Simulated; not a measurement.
# Na on a InSb(111) slab cut from the F-43m phase: a line through a two-coordinate scan

One line of a two-coordinate grid on Na on a InSb(111) slab cut from the F-43m phase (4 atoms of substrate and one adsorbate in a 1 × 1 cell): height of Na5 above the plane of In4 is varied, at position of Na5 along the long diagonal of the hexagonal surface cell, from above In4 = 1.81 Å.

Method: DFT PBE, scalar-relativistic, plane waves, PAW.

23 further runs of the same task are left out: 23 set aside as unsound or not needed. Runs told in other sessions of the task aren't counted.

## 1. The system as given

The structure is monoclinic, space group Cm (No. 8). The conventional cell has a = 8.126 Å, b = 4.691 Å, c = 21.767 Å, α = 90.00°, β = 90.00°, γ = 90.00°. Around Sb (site symmetry m) lie 3 In at 2.87 Å. In (site symmetry m) has 4 Sb at 2.87 to 3.07 Å in its first shell of neighbours. Around Sb (site symmetry m) lie 4 In at 2.81 to 3.07 Å. In (site symmetry m) is surrounded by 1 Na at 2.79 Å and 3 Sb at 2.81 Å. Around Na (site symmetry m) lie 1 In at 2.79 Å.

Coordinates:

```xyz
5
Lattice="4.6913 0.0000 0.0000 -2.3457 4.0628 0.0000 0.0000 0.0000 21.7667" Properties=species:S:1:pos:R:3 pbc="T T T"
Sb    0.0000    0.0000    4.0000
In    0.0000    2.7085    4.9576
Sb    0.0000    2.7085    8.0243
In    2.3457    1.3543    8.7667
Na    3.9094    0.4514   10.8967
```

This is the geometry of the first run shown, built on a cell relaxed beforehand with the same method.

## 2. The scan

Atoms count from 1 in the order of the input.

Na is moved along a line over the surface and along the normal, above a rigid substrate.

- position of Na5 along the long diagonal of the hexagonal surface cell, from above In4: 9 values from 0.00 to 7.22 Å, periodic
- height of Na5 above the plane of In4: 8 values from 1.03 to 4.83 Å

Nothing else is relaxed. Points are written as (first, second).

## 3. The run at (1.81 Å, 2.13 Å)

The cell repeats along c, and a dipole correction in the vacuum removes the field between the copies.

Input file input.yaml:

```yaml
crystal:
  lattice:
    - [4.6913338428, 0.0, 0.0]
    - [-2.3456669214, 4.0628142855, 0.0]
    - [0.0, 0.0, 21.7666727556]
  atoms:
    - { symbol: Sb, position: [0.0, 0.0, 0.1837671768] }
    - { symbol: In, position: [0.3333333333, 0.6666666667, 0.2277617055] }
    - { symbol: Sb, position: [0.3333333333, 0.6666666667, 0.3686507098] }
    - { symbol: In, position: [0.6666666667, 0.3333333333, 0.4027566755] }
    - { symbol: Na, position: [0.8888888889, 0.1111111111, 0.5006126971], spin: 1.0 }
basis:
  ecutwfc: 420
kpoints:
  mp_grid: { grid: [6, 6, 1] }
hamiltonian:
  xc: pbe
  pseudopotentials: { kind: paw, paw: { folder: soft_1 } }
scf:
  occupations: { method: gaussian, width: 0.1 }
output:
  forces: true
  eigenvalues: true
  populations: true
magnetization:
  spin_polarized: true
efield:
  axis: 3
  dipole_correction: true
  ramp_width: 0.04
```

On the command line:

```bash
$ dft run input.yaml --threads 2 --pin off --max-ram 6144MiB --backend cpu --events-out ev --progress --plain --runs-dir out
```

Log, cut to the lines that bear on the results:

```text
Warning: RAYON_NUM_THREADS=2 ignored (pool sized by the plan → 2); use --threads N
[...]
Pseudopotentials: kind: paw
Pseudopotential: Sb, paw, valence charge 15, recommended cutoff 420 eV (normal), <dir>
Pseudopotential: In, paw, valence charge 13, recommended cutoff 420 eV (normal), <dir>
Pseudopotential: Na, paw, valence charge 9, recommended cutoff 420 eV (normal), <dir>
Functional definition: PBE
[...]
Crystal: 5 atoms, lattice volume = 414.873 Å³
Basis set: ecut = 420 eV, 8083 PW (Γ), exchange–correlation on 64×64×300 points (8 copies of the dense FFT grid, shifted against one another)
Bands: 40, of which v1, the nominal top of the filled ones, is band 33 counted from 1 (32 counted from 0)
Symmetry: 2 space group operations
k-points: 13 of 36 (time reversal used)
[...]
Starting moments: Σ|m| = 1 μB on 1 of 5 sites
[...]
SCF iter   1: F=—  HF=-25650.954080 eV  |F-HF|=—  |Δ(HF+E_count)|=         —  Δρ=2.40e-2 (↑2.40e-2 ↓2.23e-2)  dr2=5.05e0  dr2_m=1.88e0  M=0.113 μB ∫|m|=0.152 μB  β_m=0.30  ethr=3.10e-3  p=0.000 e·Å  D=1.57e-7 V/Å  ΔV_dip=-0.00 eV  dr2_dipole=2.72e0  V_vac-E_F(+/−)=4.91/4.91 eV  ⟨swp⟩=8.5  [...]
spin=Collinear: LDOS preconditioning applied to the charge; magnetization (m = ρ↑ − ρ↓) channel mixes plain (no charge-response kernel on spin).
[...]
SCF converged after 24 iterations
Magnetization: 0.8785 μB (32.9393 up, 32.0607 down)
Absolute magnetization: 0.8849 μB (∫|ρ↑−ρ↓|, with the PAW one-centre terms)
Spin contamination: 0.0066 ħ² per cell (⟨S²⟩ above its minimum at these occupations)
Per-site moments (μB) at R_I (Å): [(0.10188365166119052, 1.1850479566417034), (0.011550989329044784, 1.1850479566417034), (0.0746500920308701, 1.158480576856591), (0.039829861969576774, 1.1518603858107825), (0.040087164175902024, 1.1518603858107825)]
Free energy (F): -25650.503732 eV
[...]
E sigma→0 (E₀):  -25650.496729 eV
Entropy (-TS):   -0.014007 eV (-2.801 meV/atom)
Fermi energy:    0.391035 eV
Dipole field:    D = 0.107589 V/Å  (p = 0.246673 e·Å, saw-weighted, corrected)
Work function:   Φ+ = 2.6744 eV   Φ− = 5.0163 eV
Levels:          The Fermi level and band energies are counted from a zero that moves with the ramp; work functions are not
[...]
--- Forces (eV/Å), atoms counted from 1 ---
  atom   1  Sb    -0.00327592     0.00189135     0.17130386
  atom   2  In     0.00211321    -0.00122006    -0.06144082
  atom   3  Sb     0.06425936    -0.03710016    -0.76761730
  atom   4  In    -0.55765939     0.32196480     0.25363942
  atom   5  Na     0.49455512    -0.28553153     0.40409919
[...]
--- Band table (eV; the first three rows and the last of 26) ---
[...]
--- Löwdin populations: 5 sites ---
  site symbol       q [e]    m [muB]
     0     Sb     14.9641     0.2487
     1     In     13.0533     0.0089
     2     Sb     14.9033     0.1597
     3     In     13.4430     0.2125
     4     Na      8.5029     0.2218
  spilling = 0.002051 (of n_electrons = 65.000000)
```

It took 20 s on 2 threads of Intel Xeon 6975P-C (Granite Rapids), shared host; peak memory 0.81 GiB.

This gives work function 2.67 eV (top face), 5.02 eV (bottom face); dipole along +c 0.247 e·Å per cell.

## 4. The run at (1.81 Å, 2.68 Å)

input.yaml, as its differences from that of step 3:

```diff
@@ -10,3 +10,3 @@
     - { symbol: In, position: [0.6666666667, 0.3333333333, 0.4027566755] }
-    - { symbol: Na, position: [0.8888888889, 0.1111111111, 0.5006126971], spin: 1.0 }
+    - { symbol: Na, position: [0.8888888889, 0.1111111111, 0.5258806839], spin: 1.0 }
 basis:
```

On the command line:

```bash
$ dft run input.yaml --threads 2 --pin off --max-ram 6144MiB --backend cpu --events-out ev --progress --plain --runs-dir out
```

Log, cut to the lines that bear on the results:

```text
[...]
SCF converged after 26 iterations
Magnetization: 0.8494 μB (32.9247 up, 32.0753 down)
Absolute magnetization: 0.8544 μB (∫|ρ↑−ρ↓|, with the PAW one-centre terms)
Spin contamination: 0.0058 ħ² per cell (⟨S²⟩ above its minimum at these occupations)
Per-site moments (μB) at R_I (Å): [(0.08461520328834624, 1.1850479566417034), (0.010164371289936145, 1.1850479566417034), (0.06628597839129828, 1.158480576856591), (0.0439172574224882, 1.158480576856591), (0.06833963369564244, 1.3330156441430656)]
Free energy (F): -25650.540075 eV
[...]
E sigma→0 (E₀):  -25650.532373 eV
Entropy (-TS):   -0.015405 eV (-3.081 meV/atom)
Fermi energy:    0.358291 eV
Dipole field:    D = 0.103165 V/Å  (p = 0.236531 e·Å, saw-weighted, corrected)
Work function:   Φ+ = 2.8069 eV   Φ− = 5.0526 eV
Levels:          The Fermi level and band energies are counted from a zero that moves with the ramp; work functions are not
[...]
--- Forces (eV/Å), atoms counted from 1 ---
  atom   1  Sb    -0.00271614     0.00156817     0.13881373
  atom   2  In     0.00232344    -0.00134144    -0.01829991
  atom   3  Sb     0.03826832    -0.02209422    -0.56553238
  atom   4  In    -0.12210211     0.07049569     0.58824731
  atom   5  Na     0.08422483    -0.04862723    -0.14325849
[...]
--- Band table (eV; the first three rows and the last of 26) ---
[...]
--- Löwdin populations: 5 sites ---
  site symbol       q [e]    m [muB]
     0     Sb     14.9635     0.2073
     1     In     13.0553     0.0103
     2     Sb     14.8978     0.1346
     3     In     13.3131     0.2273
     4     Na      8.6361     0.2423
  spilling = 0.002064 (of n_electrons = 65.000000)
```

It took 22 s on 2 threads of Intel Xeon 6975P-C (Granite Rapids), shared host; peak memory 0.81 GiB.

This gives work function 2.81 eV (top face), 5.05 eV (bottom face); dipole along +c 0.237 e·Å per cell.

## 5. Grid point (1.81 Å, 3.23 Å)

input.yaml, as its differences from that of step 4:

```diff
@@ -10,3 +10,3 @@
     - { symbol: In, position: [0.6666666667, 0.3333333333, 0.4027566755] }
-    - { symbol: Na, position: [0.8888888889, 0.1111111111, 0.5258806839], spin: 1.0 }
+    - { symbol: Na, position: [0.8888888889, 0.1111111111, 0.5511486707], spin: 1.0 }
 basis:
```

On the command line:

```bash
$ dft run input.yaml --threads 2 --pin off --max-ram 6144MiB --backend cpu --events-out ev --progress --plain --runs-dir out
```

Log, cut to the lines that bear on the results:

```text
Warning: RAYON_NUM_THREADS=2 ignored (pool sized by the plan → 2); use --threads N
[...]
[... 5 set-up lines as earlier in the session ...]
[...]
Crystal: 5 atoms, lattice volume = 414.873 Å³
Basis set: ecut = 420 eV, 8083 PW (Γ), exchange–correlation on 64×64×300 points (8 copies of the dense FFT grid, shifted against one another)
Bands: 40, of which v1, the nominal top of the filled ones, is band 33 counted from 1 (32 counted from 0)
[... 1 set-up line as earlier in the session ...]
k-points: 13 of 36 (time reversal used)
[...]
Starting moments: Σ|m| = 1 μB on 1 of 5 sites
[...]
WARN: efield: at this solve's end the planar-averaged density reaches 1.26e-5 e/Å³ inside the ramp window [0.8015, 0.9334] (bound 1e-5 e/Å³); the window's nearer edge stands 5.45 Å from this solve's nearest atom along the axis. Its work functions, free energy, forces, stress, dipole, [...]
Free energy (F): -25650.431307 eV
[...]
E sigma→0 (E₀):  -25650.418840 eV
Entropy (-TS):   -0.024933 eV (-4.987 meV/atom)
Fermi energy:    0.330453 eV
Dipole field:    D = 0.096728 V/Å  (p = 0.221770 e·Å, saw-weighted, corrected)
Work function:   Φ+ = 2.9721 eV   Φ− = 5.0777 eV
Levels:          The Fermi level and band energies are counted from a zero that moves with the ramp; work functions are not
Vacuum region:   at the solve's end the planar-averaged density reaches 1.26e-5 e/Å³ inside the ramp window [0.8015, 0.9334] (bound 1e-5 e/Å³)
[...]
--- Forces (eV/Å), atoms counted from 1 ---
  atom   1  Sb    -0.00711721     0.00410912     0.11694733
  atom   2  In     0.00299930    -0.00173165    -0.00633865
  atom   3  Sb     0.01552645    -0.00896420    -0.41861136
  atom   4  In    -0.00918747     0.00530439     0.52381257
  atom   5  Na    -0.00221891     0.00128109    -0.21584509
[...]
--- Band table (eV; the first three rows and the last of 26) ---
[...]
--- Löwdin populations: 5 sites ---
  site symbol       q [e]    m [muB]
     0     Sb     14.9652     0.0766
     1     In     13.0558     0.0079
     2     Sb     14.9043     0.0605
     3     In     13.1856     0.1551
     4     Na      8.7607     0.1389
  spilling = 0.001975 (of n_electrons = 65.000000)
```

Wall time 30 s (2 threads of Intel Xeon 6975P-C (Granite Rapids), shared host); peak memory 0.82 GiB.

Read from this run: work function 2.97 eV (top face), 5.08 eV (bottom face); dipole along +c 0.222 e·Å per cell.

## 6. Changed: ecutwfc left out

input.yaml, as its differences from that of step 5:

```diff
@@ -11,4 +11,2 @@
     - { symbol: Na, position: [0.8888888889, 0.1111111111, 0.5511486707], spin: 1.0 }
-basis:
-  ecutwfc: 420
 kpoints:
@@ -23,3 +21,2 @@
   eigenvalues: true
-  populations: true
 magnetization:
```

On the command line:

```bash
$ dft run input.yaml --threads 2 --pin off --max-ram 6144MiB --backend cpu --events-out ev --progress --plain --runs-dir out
```

Log, cut to the lines that bear on the results:

```text
Warning: RAYON_NUM_THREADS=2 ignored (pool sized by the plan → 2); use --threads N
[...]
[... 5 set-up lines as earlier in the session ...]
[...]
Crystal: 5 atoms, lattice volume = 414.873 Å³
Basis set: ecut = 420 eV, 8083 PW (Γ), exchange–correlation on 64×64×300 points (8 copies of the dense FFT grid, shifted against one another)
Bands: 40, of which v1, the nominal top of the filled ones, is band 33 counted from 1 (32 counted from 0)
[... 1 set-up line as earlier in the session ...]
k-points: 13 of 36 (time reversal used)
[...]
Starting moments: Σ|m| = 1 μB on 1 of 5 sites
[...]
WARN: efield: at this solve's end the planar-averaged density reaches 1.26e-5 e/Å³ inside the ramp window [0.8015, 0.9334] (bound 1e-5 e/Å³); the window's nearer edge stands 5.45 Å from this solve's nearest atom along the axis. Its work functions, free energy, forces, stress, dipole, [...]
Per-site moments (μB) at R_I (Å): [(0.03154262847207838, 1.1850479566417034), (0.005200758361454439, 1.1850479566417034), (0.03209350226125898, 1.158480576856591), (0.030199100866818655, 1.158480576856591), (0.05724697921513934, 1.5264414819641405)]
Free energy (F): -25650.431307 eV
[...]
E sigma→0 (E₀):  -25650.418840 eV
Entropy (-TS):   -0.024933 eV (-4.987 meV/atom)
Fermi energy:    0.330453 eV
Dipole field:    D = 0.096728 V/Å  (p = 0.221770 e·Å, saw-weighted, corrected)
Work function:   Φ+ = 2.9721 eV   Φ− = 5.0777 eV
Levels:          The Fermi level and band energies are counted from a zero that moves with the ramp; work functions are not
Vacuum region:   at the solve's end the planar-averaged density reaches 1.26e-5 e/Å³ inside the ramp window [0.8015, 0.9334] (bound 1e-5 e/Å³)
[...]
--- Forces (eV/Å), atoms counted from 1 ---
  atom   1  Sb    -0.00711721     0.00410912     0.11694733
  atom   2  In     0.00299930    -0.00173165    -0.00633865
  atom   3  Sb     0.01552645    -0.00896420    -0.41861136
  atom   4  In    -0.00918747     0.00530439     0.52381257
  atom   5  Na    -0.00221891     0.00128109    -0.21584509
[...]
--- Band table (eV; the first three rows and the last of 26) ---
[...]
```

Wall time 45 s (2 threads of Intel Xeon 6975P-C (Granite Rapids), shared host); peak memory 0.8 GiB.

| run | ending | energy change | gap (eV) | abs. moment (μB) | force (eV/Å) | cycles | time |
| --- | --- | --- | --- | --- | --- | --- | --- |
| step 5 | converged | 0 | 0.00 | 0.46 | 0.52 | 36 | 30 s |
| variant | converged | 0.0 meV/atom | 0.00 | 0.46 | 0.52 | 36 | 45 s |

The changed keys (ecutwfc) make no visible difference here (energy 0.0 meV/atom).

(Continued in part 2 of 2.)
